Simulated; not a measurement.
# Sn2TeS3: properties of a relaxed candidate, part 2 of 3

The task, for Sn2TeS3: see whether it has a gap, which orbitals make up the states near it and how charge is shared, tighten the relaxation and compute its phonons.

DFT PBE, scalar-relativistic, plane waves, PAW. Earlier steps stand in the parts before.

**3. Tight relaxation for the response runs, on the response runs' mesh and smearing**

input.yaml reads:

```yaml
crystal:
  lattice:
    - [4.3244618983, 3.0e-09, 0.0]
    - [-2.1622309517, 3.7450938601, 0.0]
    - [0.0, 0.0, 8.9681028004]
  atoms:
    - { symbol: Sn, position: [0.3333333333, 0.6666666667, 0.673486097] }
    - { symbol: Sn, position: [0.6666666667, 0.3333333333, 0.326513903] }
    - { symbol: Te, position: [0.0, 0.0, 0.0] }
    - { symbol: S, position: [0.0, 0.0, 0.5] }
    - { symbol: S, position: [0.3333333333, 0.6666666667, 0.1608728265] }
    - { symbol: S, position: [0.6666666667, 0.3333333333, 0.8391271735] }
basis:
  ecutwfc: 420
kpoints:
  mp_grid: { grid: [12, 12, 4] }
hamiltonian:
  xc: pbe
scf:
  occupations: { method: fermi_dirac, width: 0.15 }
output:
  forces: true
  stress: true
  eigenvalues: true
relax:
  adjacent_minimum: "off"
  f_tol: 0.001
  max_steps: 60
  cell: { stress_tol: 0.01 }
```

Started as:

```
> dft run input.yaml --threads 1 --pin off --max-ram 2560MiB --backend cpu --events-out ev --progress --plain --runs-dir out
```

Standard output:

```text
Warning: RAYON_NUM_THREADS=1 ignored (pool sized by the plan → 1); use --threads N
band count auto-derived: 39 (N_el = 62.0; filled up to band 31; 38 by the electrons, moments and atoms)
Engine: dft, x86_64-unknown-linux-gnu
Pseudopotentials: kind: paw
Pseudopotential: Sn, paw, valence charge 14, recommended cutoff 420 eV (normal), Sn.paw
Pseudopotential: Te, paw, valence charge 16, recommended cutoff 420 eV (normal), Te.paw
Pseudopotential: S, paw, valence charge 6, recommended cutoff 420 eV (normal), S.paw
Functional definition: PBE
  parameter kappa = 0.804
  parameter beta = 0.06672455060314922
  exchange = pbe_x(kappa = kappa, mu = beta*pi^2/3)
  correlation = pbe_c(beta = beta)
Crystal: 6 atoms, lattice volume = 145.243 Å³
Basis set: ecut = 420 eV, 2855 PW (Γ), exchange–correlation on 60×60×120 points (8 copies of the dense FFT grid, shifted against one another)
Bands: 39, of which v1, the nominal top of the filled ones, is band 31 counted from 1 (30 counted from 0)
Symmetry: 12 space group operations
Space group: P-3m1 (ITA 164), of the structure as read, at distance tolerance 5.3e-5 Å
k-points: 69 of 576
Non-local potential: Sn, projectors of the file, l = 0: 2, l = 1: 2, l = 2: 2, l = 3: 2
Non-local potential: Te, projectors of the file, l = 0: 2, l = 1: 2, l = 2: 2, l = 3: 2
Non-local potential: S, projectors of the file, l = 0: 2, l = 1: 2, l = 2: 2
PAW form: soft (Blöchl's): semilocal exchange-correlation on the pseudo side does not see the compensation charge
PAW one-centre angular grid: Sn, 590 points (default); XC on 64 Gauss nodes
PAW one-centre angular grid: Te, 590 points (default); XC on 64 Gauss nodes
PAW one-centre angular grid: S, 110 points (default); XC on 64 Gauss nodes
Initial density: superposition of atomic densities (neutral atoms: chi_scale 0, normalization atom), corrected by the library's trained network
Initial wavefunctions: pseudopotential atomic-orbital guess
Functional: x = pbe(κ = 0.804, μ = 0.2195149727645171), c = pbe(β = 0.06672455060314922)
SCF iter   1: F=—  HF=-21735.269942 eV  |F-HF|=—  |Δ(HF+E_count)|=         —  Δρ=2.45e-3  dr2=1.93e-2  ethr=1.77e-3  ⟨swp⟩=7.9  Hψ=11947  notcnv=0
preconditioner: auto → Kerker (q_TF=auto, 2.367 Å⁻¹)  [metal: Δε(μ)=0.005 eV  Ē_g=14.588 eV  σ=0.150 eV  W_gap=0.01  n_scr=36 (ndim 8)  ℏωp=22.2 eV  f_vac=0.000  D(μ)=2.91/eV (n_scr^D=22)]
SCF iter   2: F=—  HF=-21735.265023 eV  |F-HF|=—  |Δ(HF+E_count)|=   4.92e-3  Δρ=1.12e-3  dr2=4.12e-3  ethr=3.10e-5  ⟨swp⟩=2.3  Hψ=4210  notcnv=0
SCF iter   3: F=—  HF=-21735.264533 eV  |F-HF|=—  |Δ(HF+E_count)|=   4.91e-4  Δρ=3.65e-4  dr2=2.58e-4  ethr=6.64e-6  ⟨swp⟩=2.5  Hψ=3921  notcnv=0
SCF iter   4: F=—  HF=-21735.264516 eV  |F-HF|=—  |Δ(HF+E_count)|=   1.72e-5  Δρ=1.24e-4  dr2=5.80e-5  ethr=4.16e-7  ⟨swp⟩=2.3  Hψ=4503  notcnv=0
SCF iter   5: F=—  HF=-21735.264417 eV  |F-HF|=—  |Δ(HF+E_count)|=   9.87e-5  Δρ=4.79e-5  dr2=5.97e-6  ethr=9.35e-8  ⟨swp⟩=1.8  Hψ=3363  notcnv=0
SCF iter   6: F=—  HF=-21735.264418 eV  |F-HF|=—  |Δ(HF+E_count)|=   1.24e-6  Δρ=1.25e-5  dr2=3.28e-7  ethr=9.63e-9  ⟨swp⟩=2.9  Hψ=5349  notcnv=0
SCF iter   7: F=-21735.264418 eV  HF=-21735.264418 eV  |F-HF|=7.36e-9  |Δ(HF+E_count)|=   9.56e-8  Δρ=4.53e-6  dr2=5.15e-8  ethr=1.61e-10  ⟨swp⟩=6.8  Hψ=11801  notcnv=0
SCF 1 converged in 7 iterations: F = -21735.264418 eV  dr2 = 5.15e-8
relax step   1: F+E_penalty+E_count = -21735.26441831 eV  Δ(F+E_penalty+E_count) = +0.000e0 eV  max|allowed force component| = 3.728e-2 eV/Å  Δτ_max = 0.0000 Å  P = +0.091 GPa  Ω = 145.243 Å³  (7 SCF iters, dr2 threshold 1.00e-7 eV, accepted)
Crystal: 6 atoms, lattice volume = 145.808 Å³
Basis set: ecut = 420 eV, 2857 PW (Γ), exchange–correlation on 60×60×120 points (8 copies of the dense FFT grid, shifted against one another)
Initial density: handed on by an earlier stage of this run
Initial wavefunctions: those handed on with the density
iter 1 solved again at ethr=2.54e-6 eV; its pass at ethr=3.10e-3 eV (dr2=1.57e-3 eV) is discarded
SCF iter   1: F=—  HF=-21735.265589 eV  |F-HF|=—  |Δ(HF+E_count)|=         —  Δρ=8.02e-4  dr2=1.65e-3  ethr=2.54e-6  ⟨swp⟩=2.1  Hψ=13817  notcnv=0
preconditioner: auto → Kerker (q_TF=auto, 2.366 Å⁻¹)  [metal: Δε(μ)=0.007 eV  Ē_g=14.583 eV  σ=0.150 eV  W_gap=0.01  n_scr=36 (ndim 8)  ℏωp=22.2 eV  f_vac=0.000  D(μ)=3.02/eV (n_scr^D=22)]
SCF iter   2: F=—  HF=-21735.265394 eV  |F-HF|=—  |Δ(HF+E_count)|=   1.95e-4  Δρ=4.23e-4  dr2=4.77e-4  ethr=2.54e-6  ⟨swp⟩=1.0  Hψ=2691  notcnv=0
SCF iter   3: F=—  HF=-21735.265349 eV  |F-HF|=—  |Δ(HF+E_count)|=   4.55e-5  Δρ=8.65e-5  dr2=3.11e-5  ethr=7.70e-7  ⟨swp⟩=1.6  Hψ=2950  notcnv=0
SCF iter   4: F=—  HF=-21735.265270 eV  |F-HF|=—  |Δ(HF+E_count)|=   7.82e-5  Δρ=2.98e-5  dr2=4.13e-6  ethr=5.01e-8  ⟨swp⟩=1.9  Hψ=3309  notcnv=0
SCF iter   5: F=—  HF=-21735.265270 eV  |F-HF|=—  |Δ(HF+E_count)|=   1.07e-7  Δρ=8.36e-6  dr2=4.11e-7  ethr=6.67e-9  ⟨swp⟩=2.3  Hψ=4075  notcnv=0
SCF iter   6: F=-21735.265270 eV  HF=-21735.265270 eV  |F-HF|=2.81e-8  |Δ(HF+E_count)|=   6.66e-9  Δρ=3.26e-6  dr2=5.31e-8  ethr=2.76e-10  ⟨swp⟩=5.8  Hψ=11125  notcnv=0
SCF 2 converged in 6 iterations: F = -21735.265270 eV  dr2 = 5.31e-8
relax step   2: F+E_penalty+E_count = -21735.26527018 eV  Δ(F+E_penalty+E_count) = -8.519e-4 eV  max|allowed force component| = 3.864e-2 eV/Å  Δτ_max = 0.0228 Å  P = -0.099 GPa  Ω = 145.808 Å³  energy of the carried Pulay correction = -8.622e-5 eV  (6 SCF iters, dr2 threshold 1.71e-7 eV, accepted)
Crystal: 6 atoms, lattice volume = 145.730 Å³
Basis set: ecut = 420 eV, 2845 PW (Γ), exchange–correlation on 60×60×120 points (8 copies of the dense FFT grid, shifted against one another)
iter 1 solved again at ethr=1.80e-7 eV; its pass at ethr=3.10e-3 eV (dr2=1.12e-4 eV) is discarded
SCF iter   1: F=—  HF=-21735.266244 eV  |F-HF|=—  |Δ(HF+E_count)|=         —  Δρ=2.83e-4  dr2=9.96e-5  ethr=1.80e-7  ⟨swp⟩=3.0  Hψ=13874  notcnv=0
preconditioner: auto → Kerker (q_TF=auto, 2.366 Å⁻¹)  [metal: Δε(μ)=0.013 eV  Ē_g=14.589 eV  σ=0.150 eV  W_gap=0.02  n_scr=36 (ndim 8)  ℏωp=22.2 eV  f_vac=0.000  D(μ)=3.01/eV (n_scr^D=22)]
SCF iter   2: F=—  HF=-21735.266141 eV  |F-HF|=—  |Δ(HF+E_count)|=   1.03e-4  Δρ=1.52e-4  dr2=3.07e-5  ethr=1.61e-7  ⟨swp⟩=2.0  Hψ=4469  notcnv=0
SCF iter   3: F=—  HF=-21735.266138 eV  |F-HF|=—  |Δ(HF+E_count)|=   3.01e-6  Δρ=3.46e-5  dr2=3.52e-6  ethr=4.95e-8  ⟨swp⟩=2.0  Hψ=4509  notcnv=0
SCF iter   4: F=—  HF=-21735.266138 eV  |F-HF|=—  |Δ(HF+E_count)|=   3.60e-7  Δρ=1.05e-5  dr2=5.22e-7  ethr=5.68e-9  ⟨swp⟩=2.0  Hψ=4510  notcnv=0
SCF iter   5: F=-21735.266138 eV  HF=-21735.266138 eV  |F-HF|=6.78e-9  |Δ(HF+E_count)|=   1.66e-8  Δρ=2.84e-6  dr2=2.53e-8  ethr=1.50e-10  ⟨swp⟩=6.2  Hψ=11430  notcnv=0
SCF 3 converged in 5 iterations: F = -21735.266138 eV  dr2 = 2.53e-8
relax step   3: F+E_penalty+E_count = -21735.26613791 eV  Δ(F+E_penalty+E_count) = -8.677e-4 eV  max|allowed force component| = 5.387e-3 eV/Å  Δτ_max = 0.0086 Å  P = -0.012 GPa  Ω = 145.730 Å³  energy of the carried Pulay correction = -7.440e-5 eV  (5 SCF iters, dr2 threshold 9.33e-8 eV, accepted)
Crystal: 6 atoms, lattice volume = 145.756 Å³
iter 1 solved again at ethr=1.30e-8 eV; its pass at ethr=3.10e-3 eV (dr2=8.09e-6 eV) is discarded
SCF iter   1: F=—  HF=-21735.266268 eV  |F-HF|=—  |Δ(HF+E_count)|=         —  Δρ=6.38e-5  dr2=1.00e-5  ethr=1.30e-8  ⟨swp⟩=3.0  Hψ=13790  notcnv=0
preconditioner: auto → Kerker (q_TF=auto, 2.366 Å⁻¹)  [metal: Δε(μ)=0.007 eV  Ē_g=14.589 eV  σ=0.150 eV  W_gap=0.01  n_scr=36 (ndim 8)  ℏωp=22.2 eV  f_vac=0.000  D(μ)=3.02/eV (n_scr^D=22)]
SCF iter   2: F=—  HF=-21735.266176 eV  |F-HF|=—  |Δ(HF+E_count)|=   9.23e-5  Δρ=3.59e-5  dr2=2.92e-6  ethr=1.30e-8  ⟨swp⟩=1.0  Hψ=2691  notcnv=0
SCF iter   3: F=—  HF=-21735.266175 eV  |F-HF|=—  |Δ(HF+E_count)|=   1.03e-6  Δρ=8.39e-6  dr2=1.89e-7  ethr=4.72e-9  ⟨swp⟩=2.2  Hψ=3843  notcnv=0
SCF iter   4: F=—  HF=-21735.266175 eV  |F-HF|=—  |Δ(HF+E_count)|=   2.51e-8  Δρ=3.31e-6  dr2=3.52e-8  ethr=3.06e-10  ⟨swp⟩=2.8  Hψ=4503  notcnv=0
SCF iter   5: F=-21735.266175 eV  HF=-21735.266175 eV  |F-HF|=2.07e-10  |Δ(HF+E_count)|=   7.54e-9  Δρ=6.62e-7  dr2=9.57e-10  ethr=3.86e-12  ⟨swp⟩=3.7  Hψ=10907  notcnv=0
SCF 4 converged in 5 iterations: F = -21735.266175 eV  dr2 = 9.57e-10
relax step   4: F+E_penalty+E_count = -21735.26617473 eV  Δ(F+E_penalty+E_count) = -3.682e-5 eV  max|allowed force component| = 8.296e-4 eV/Å  Δτ_max = 0.0011 Å  P = +0.001 GPa  Ω = 145.756 Å³  energy of the carried Pulay correction = -7.830e-5 eV  (5 SCF iters, dr2 threshold 2.40e-9 eV, accepted)
Basis set: ecut = 420 eV, 2845 PW (Γ), exchange–correlation on 60×60×128 points (8 copies of the dense FFT grid, shifted against one another)
Initial wavefunctions: pseudopotential atomic-orbital guess (no wavefunctions were taken with the density)
iter 1 solved again at ethr=2.23e-7 eV; its pass at ethr=3.10e-3 eV (dr2=1.38e-4 eV) is discarded
SCF iter   1: F=—  HF=-21735.266285 eV  |F-HF|=—  |Δ(HF+E_count)|=         —  Δρ=6.55e-5  dr2=1.43e-7  ethr=2.23e-7  ⟨swp⟩=3.1  Hψ=19454  notcnv=0
SCF iter   2: F=—  HF=-21735.266229 eV  |F-HF|=—  |Δ(HF+E_count)|=   5.63e-5  Δρ=3.32e-5  dr2=3.69e-8  ethr=2.31e-10  ⟨swp⟩=2.9  Hψ=5272  notcnv=0
SCF iter   3: F=—  HF=-21735.266252 eV  |F-HF|=—  |Δ(HF+E_count)|=   2.29e-5  Δρ=1.97e-6  dr2=7.11e-10  ethr=5.96e-11  ⟨swp⟩=2.0  Hψ=3526  notcnv=0
SCF iter   4: F=—  HF=-21735.266252 eV  |F-HF|=—  |Δ(HF+E_count)|=   6.94e-8  Δρ=2.87e-7  dr2=1.52e-10  ethr=1.15e-12  ⟨swp⟩=2.0  Hψ=4834  notcnv=0
SCF iter   5: F=—  HF=-21735.266252 eV  |F-HF|=—  |Δ(HF+E_count)|=  1.75e-10  Δρ=8.70e-8  dr2=3.21e-11  ethr=1.00e-12  ⟨swp⟩=1.0  Hψ=2691  notcnv=0
SCF iter   6: F=—  HF=-21735.266252 eV  |F-HF|=—  |Δ(HF+E_count)|=  1.46e-11  Δρ=5.74e-8  dr2=3.77e-12  ethr=1.00e-12  ⟨swp⟩=1.0  Hψ=2691  notcnv=0
SCF iter   7: F=-21735.266252 eV  HF=-21735.266252 eV  |F-HF|=0.00e0  |Δ(HF+E_count)|=  3.64e-12  Δρ=2.44e-8  dr2=6.64e-13  ethr=1.00e-12  ⟨swp⟩=6.3  Hψ=11376  notcnv=0
SCF 5 converged in 7 iterations: F = -21735.266252 eV  dr2 = 6.64e-13
relax step   5: F+E_penalty+E_count = -21735.26625166 eV  Δ(F+E_penalty+E_count) = -7.693e-5 eV  max|allowed force component| = 8.448e-4 eV/Å  Δτ_max = 0.0000 Å  P = +0.001 GPa  Ω = 145.756 Å³  stress off target by 3.29e-3 GPa  SCF on the basis re-selected at this cell (its energy is not comparable with the rows above)  (7 SCF iters)
basis re-selected at this cell: Δ(F+E_penalty+E_count) = -7.693e-5 eV, ΔP = -0.000 GPa vs the last step (what re-selecting the basis moved, of the pressure what is left beyond the Pulay correction that the steps carried, after the strain that the cell walked since its last selection, with what the two solves' SCF thresholds leave and, on support functions, any second-order correction that the steps lacked; it is no measure of the basis error at this ecutwfc). The dense FFT grid was sized anew with the basis: this SCF ran on 30×30×64 points, the steps before it on 30×30×60, so part of this shift can come from that change (see relax.cell in the input reference). This SCF's stress stands 3.29e-3 GPa from its target on what of the cell is left free (relax.cell.stress_tol is 1.00e-2 GPa) and its largest allowed force component is 8.45e-4 eV/Å (relax.f_tol is 1.00e-3 eV/Å): within both
SCF converged after 7 iterations
Free energy (F): -21735.266252 eV
Harris-Foulkes:  -21735.266252 eV  (|F-HF|=0.00e0)
Internal energy: -21735.045871 eV  (E = F + TS)
E sigma→0 (E₀):  -21735.156061 eV
Entropy (-TS):   -0.220381 eV (-36.730 meV/atom)
Fermi energy:    9.034638 eV
--- Per-component energies (eV) ---
  E_band       = -447.337743
  E_kinetic    = 865.570597
  E_local      = -3422.789597  (includes V_loc(G=0)·N_el)
  E_nonlocal   = -289.811849
  E_hartree    = 2024.955888
  E_xc         = -1180.140577
  E_vxc        = -556.879233  (∫ρ·V_xc dr)
  E_paw        = -14728.338834  (= ΣΔE_a)
  E_vpaw       = -1093.339250  (= ΣTr[D̂ρ^β])
  E_aug_tail   = -0.000187  (compensation charges beyond the density's cutoff)
  E_ewald      = -5004.491312
  E_smearing   = -0.220381  (= −TS)
  E_closure    = 0.000000  (closes the sum)
  Σ components = -21735.266252   (vs F -21735.266252, Δ=0.00e0)
--- Forces (eV/Å), atoms counted from 1 ---
  atom   1  Sn     0.00000000     0.00000000     0.00009536
  atom   2  Sn    -0.00000000    -0.00000000    -0.00009536
  atom   3  Te    -0.00000000    -0.00000000     0.00000000
  atom   4  S     -0.00000000    -0.00000000     0.00000000
  atom   5  S      0.00000000     0.00000000     0.00084478
  atom   6  S     -0.00000000    -0.00000000    -0.00084478
  max |Σ_I F_I| component: 6.94e-18 eV/Å
--- Stress (GPa, compression-positive) ---
       -0.000593      -0.000000       0.000000
       -0.000000      -0.000593       0.000000
        0.000000       0.000000       0.003289
  P = ⅓ Tr σ = 0.0007 GPa (0.007 kbar)
--- Band table (eV; the first three rows and the last of 69) ---
  k-point 0: bands = ["-28.8177", "-28.8177", "-28.7454", "-28.7454", "-28.7252", "-12.7608", "-12.7596", "-12.7572", "-12.7572", "-12.7542", "-12.7542", "-12.7446", "-12.7446", "-12.7401", "-12.7401", "-5.7492", "-4.3758", "-4.2908", "-0.9557", "1.9566", "3.2668", "5.2831", "5.2831", "5.7760", "5.7760", "6.1842", "6.1842", "6.5349", "7.1784", "7.2242", "8.3461", "8.3461", "8.9950", "9.3710", "10.3353", "10.3353", "12.6312", "13.1315", "13.1315"]
  k-point 1: bands = ["-28.8177", "-28.8177", "-28.7454", "-28.7454", "-28.7252", "-12.7609", "-12.7595", "-12.7572", "-12.7572", "-12.7542", "-12.7542", "-12.7446", "-12.7446", "-12.7401", "-12.7401", "-5.7217", "-4.6602", "-3.9970", "-1.0246", "2.0304", "3.2127", "5.2793", "5.2793", "5.7839", "5.7839", "6.1949", "6.1949", "6.5634", "6.9724", "7.4913", "8.2373", "8.2373", "8.5378", "10.0416", "10.6676", "10.6676", "12.2941", "12.5927", "12.5927"]
  k-point 2: bands = ["-28.8177", "-28.8177", "-28.7454", "-28.7454", "-28.7252", "-12.7609", "-12.7595", "-12.7572", "-12.7572", "-12.7542", "-12.7542", "-12.7446", "-12.7446", "-12.7401", "-12.7401", "-5.6903", "-4.8008", "-3.8486", "-1.0944", "2.1088", "3.1528", "5.2757", "5.2757", "5.7913", "5.7913", "6.2065", "6.2065", "6.6107", "6.8526", "7.7137", "8.1415", "8.1415", "8.2353", "10.6772", "11.1960", "11.1960", "11.7781", "11.9328", "11.9328"]
  k-point 68: bands = ["-28.8169", "-28.8169", "-28.7459", "-28.7459", "-28.7244", "-12.7732", "-12.7636", "-12.7636", "-12.7519", "-12.7519", "-12.7480", "-12.7424", "-12.7380", "-12.7380", "-12.7363", "-4.0109", "-4.0109", "-3.6560", "-2.7175", "1.2260", "1.2260", "3.6523", "4.0177", "4.0177", "4.6808", "4.7002", "4.7002", "7.1870", "7.8830", "7.8830", "9.4632", "9.6952", "9.6952", "11.6164", "12.0583", "12.0583", "12.8743", "12.8743", "13.0355"]
--- Relaxed structure (4 steps of the walk, 4 accepted, 1 SCFs on fresh bases) ---
  F+E_penalty+E_count = -21735.26625166 eV   max|allowed force component| = 8.448e-4 eV/Å   (the final SCF, on the basis selected at the relaxed cell)
  cell:  # Å, volume = 145.7557 Å³
    - [4.311025128090755, 2.96300782717003e-9, -5.3515144627857085e-19]
    - [-2.155512566611417, 3.733457275798153, 1.070302893831296e-18]
    - [-1.1098012429304597e-18, 1.9222321390586638e-18, 9.055945284758588]
  atoms:
    - { symbol: Sn, position: [0.3333333333333333, 0.6666666666666666, 0.6726463632112791] }
    - { symbol: Sn, position: [0.6666666666666667, 0.3333333333333333, 0.3273536367887211] }
    - { symbol: Te, position: [-7.713455412394255e-35, -3.0138773308344205e-34, -9.273015376718553e-69] }
    - { symbol: S, position: [-8.750146968759468e-36, 9.62964972193618e-35, 0.5000000000000001] }
    - { symbol: S, position: [0.3333333333333333, 0.6666666666666666, 0.16253501406357426] }
    - { symbol: S, position: [0.6666666666666667, 0.3333333333333333, 0.837464985936426] }
```

Wall time 4.3 min (1 thread of Intel Xeon at 2.50GHz (Skylake/Cascade Lake), shared host); peak memory 0.63 GiB.

The steps of the relaxation:

| step | energy from step 1 (eV/cell) | largest force component (eV/Å) | pressure (GPa) | volume (Å³) |
| --- | --- | --- | --- | --- |
| 1 | 0.0000 | 0.0373 | 0.09 | 145.24 |
| 2 | -0.0009 | 0.0386 | -0.10 | 145.81 |
| 3 | -0.0017 | 0.0054 | -0.01 | 145.73 |
| 4 | -0.0018 | 0.0008 | 0.00 | 145.76 |
| 5 | -0.0018 | 0.0008 | 0.00 | 145.76 |

Step 1 is the start. Step 5 repeats the geometry before it on a plane-wave basis chosen anew for that cell, so its energy need not be comparable with the rows above.

|  | before | after | change |
| --- | --- | --- | --- |
| a (Å) | 4.324 | 4.311 | -0.3 % |
| b (Å) | 4.324 | 4.311 | -0.3 % |
| c (Å) | 8.968 | 9.056 | +1.0 % |
| volume (Å³/atom) | 24.21 | 24.29 | +0.4 % |
| shortest distance (Å) | 2.884 | 2.892 | +0.3 % |
| space group (0.01 Å) | P-3m1 | P-3m1 | same |

The run keeps the 12 symmetry operations of the start, so it could not have lowered the symmetry.

(Part 2 of 3 ends here.)
